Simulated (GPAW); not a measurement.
IrPt3:

```
Pt Ir
1.0
     3.95125    0.00000    0.00000
     0.00000    3.95125    0.00000
     0.00000    0.00000    3.95125
Pt Ir
3 1
Direct
  0.50000 0.50000 0.00000
  0.50000 0.00000 0.50000
  0.00000 0.50000 0.50000
  0.00000 0.00000 0.00000
```

The cell comes from a database or a generator and needn't be the stable form of this composition.

* Program: GPAW 26.7.0
* Task: relaxation of cell and atoms
* Functional: PBEsol
* Dispersion: D3(BJ)+ATM
* Potentials or basis: PAW data sets generated in the run's folder for this functional
* Cutoff: 600 eV
* Basis: pw
* k mesh: 6 × 6 × 6
* Occupations: fermi-dirac, width 0.05 eV
* Spin: no spin polarisation

At the start: pressure -17.2 GPa; volume 15.42 Å³/atom.

**Question.** How do energy, volume and symmetry change on relaxing?

**Answer.** Over 4 steps the energy falls by 53.1 meV/atom and the volume is 14.50 Å³/atom (-6.0 %); space group Pm-3m (No. 221, to 0.05 Å).

The path:
| step | energy change (eV) | largest force (eV/Å) | pressure (GPa) | volume (Å³) |
| --- | --- | --- | --- | --- |
| 1 | 0.0000 | 0.0000 | -17.25 | 61.69 |
| 2 | -0.1025 | 0.0000 | -12.87 | 60.60 |
| 3 | -0.2108 | 0.0000 | 1.61 | 57.71 |
| 4 | -0.2122 | 0.0000 | -0.12 | 58.01 |

Final structure:
```cif
data_structure
_symmetry_space_group_name_H-M 'P 1'
_symmetry_Int_Tables_number 1
_cell_length_a 3.8712
_cell_length_b 3.8712
_cell_length_c 3.8712
_cell_angle_alpha 90.000
_cell_angle_beta 90.000
_cell_angle_gamma 90.000
_cell_volume 58.01
loop_
_atom_site_label
_atom_site_type_symbol
_atom_site_fract_x
_atom_site_fract_y
_atom_site_fract_z
_atom_site_occupancy
Pt1 Pt 0.50000 0.50000 0.00000 1
Pt2 Pt 0.50000 0.00000 0.50000 1
Pt3 Pt 0.00000 0.50000 0.50000 1
Ir1 Ir 0.00000 0.00000 0.00000 1
```

Caveat: the real-space grid changes only in steps as the cell moves; pairwise dispersion overbinds metals, which lowers pressure and volume.

Cost: the GPAW run behind this (4 atoms in its input) took 79 s of wall time on one thread of AMD EPYC 9R45 (Zen 5). The host was shared with other jobs, which can slow a run.
